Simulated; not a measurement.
# Ionisation of Ga⁺: one atom, several choices of functional

Aim: the ionisation energy of Ga⁺ ([Ar] 3d10 4s2) to Ga²⁺ ([Ar] 3d10 4s1) for each choice of functional, and which comes nearest the tabulated value.

Method: scalar-relativistic Kohn-Sham, spin-polarised, spherical densities, point nucleus; open shells are filled with parallel spins first. Code: a radial shooting solver on a logarithmic mesh, Libxc functionals.

2 further runs of the same task are left out: 2 set aside as unsound or not needed.

### Step 1. The atom as given

- element: gallium (Z = 31)
- charge: +1
- electrons: 30
- configuration: [Ar] 3d10 4s2
- ion: Ga²⁺, [Ar] 3d10 4s1
- choices: HCTH/407; LDA (Slater exchange, Perdew-Wang correlation); exchange-only LDA; revPBE; RPBE

Outer shells as boxes (Hund's rule):

Ga⁺
```
[Ar] core
3d [↑↓][↑↓][↑↓][↑↓][↑↓]
4s [↑↓]
```

Ga²⁺
```
[Ar] core
3d [↑↓][↑↓][↑↓][↑↓][↑↓]
4s [↑ ]
```

### Step 2. HCTH/407: Ga⁺

Settings of this run:

```text
Z 31
configuration [Ar] 3d10 4s2
relativity scalar-relativistic
functional hcth_407
spin polarised
nucleus point
c 137.035999084
```

### Step 3. HCTH/407: Ga²⁺

Settings of this run:

```text
Z 31
configuration [Ar] 3d10 4s1
relativity scalar-relativistic
functional hcth_407
spin polarised
nucleus point
c 137.035999084
```

### Step 4. LDA (Slater exchange, Perdew-Wang correlation): Ga⁺

Settings of this run:

```text
Z 31
configuration [Ar] 3d10 4s2
relativity scalar-relativistic
functional lda,pw
spin polarised
nucleus point
c 137.035999084
```

### Step 5. LDA (Slater exchange, Perdew-Wang correlation): Ga²⁺

Settings of this run:

```text
Z 31
configuration [Ar] 3d10 4s1
relativity scalar-relativistic
functional lda,pw
spin polarised
nucleus point
c 137.035999084
```

### Step 6. exchange-only LDA: Ga⁺

Settings of this run:

```text
Z 31
configuration [Ar] 3d10 4s2
relativity scalar-relativistic
functional lda,
spin polarised
nucleus point
c 137.035999084
```

### Step 7. exchange-only LDA: Ga²⁺

Settings of this run:

```text
Z 31
configuration [Ar] 3d10 4s1
relativity scalar-relativistic
functional lda,
spin polarised
nucleus point
c 137.035999084
```

### Step 8. revPBE: Ga⁺

Settings of this run:

```text
Z 31
configuration [Ar] 3d10 4s2
relativity scalar-relativistic
functional pbe_r,pbe
spin polarised
nucleus point
c 137.035999084
```

### Step 9. revPBE: Ga²⁺

Settings of this run:

```text
Z 31
configuration [Ar] 3d10 4s1
relativity scalar-relativistic
functional pbe_r,pbe
spin polarised
nucleus point
c 137.035999084
```

### Step 10. RPBE: Ga⁺

Settings of this run:

```text
Z 31
configuration [Ar] 3d10 4s2
relativity scalar-relativistic
functional rpbe,pbe
spin polarised
nucleus point
c 137.035999084
```

### Step 11. RPBE: Ga²⁺

Settings of this run:

```text
Z 31
configuration [Ar] 3d10 4s1
relativity scalar-relativistic
functional rpbe,pbe
spin polarised
nucleus point
c 137.035999084
```

**Question.** What will these runs give? Wanted: for each run, functional; E(Ga⁺); Δ-SCF; −ε(HOMO); <r> HOMO; error.

**Answer**, as computed:

| functional | E(Ga⁺) (hartree) | Δ-SCF (eV) | −ε(HOMO) (eV) | <r> HOMO (bohr) | error (eV) |
| --- | --- | --- | --- | --- | --- |
| HCTH/407 | -1945.01198 | 20.914 | 16.321 | 2.225 | +0.40 |
| LDA (Slater exchange, Perdew-Wang correlation) | -1940.90580 | 21.170 | 16.654 | 2.203 | +0.66 |
| exchange-only LDA | -1938.18847 | 19.753 | 15.446 | 2.229 | -0.76 |
| revPBE | -1943.88815 | 20.618 | 16.225 | 2.220 | +0.10 |
| RPBE | -1943.94911 | 20.623 | 16.195 | 2.225 | +0.11 |

The NIST Atomic Spectra Database lists 20.515 eV (measured). The smallest miss is that of revPBE (+0.10 eV), the largest that of exchange-only LDA (-0.76 eV). The ionisation energies span 1.42 eV, the total energies of Ga⁺ 186 eV: most of the change in the total cancels in the difference.

**Sources of the measured values.**

NIST Atomic Spectra Database reports: ionisation energy of Ga⁺ 20.5151 eV.

Cost: 10 timed runs behind this needed 0.13 to 0.17 s of wall time each (median 0.15 s), on one thread (processor not recorded).
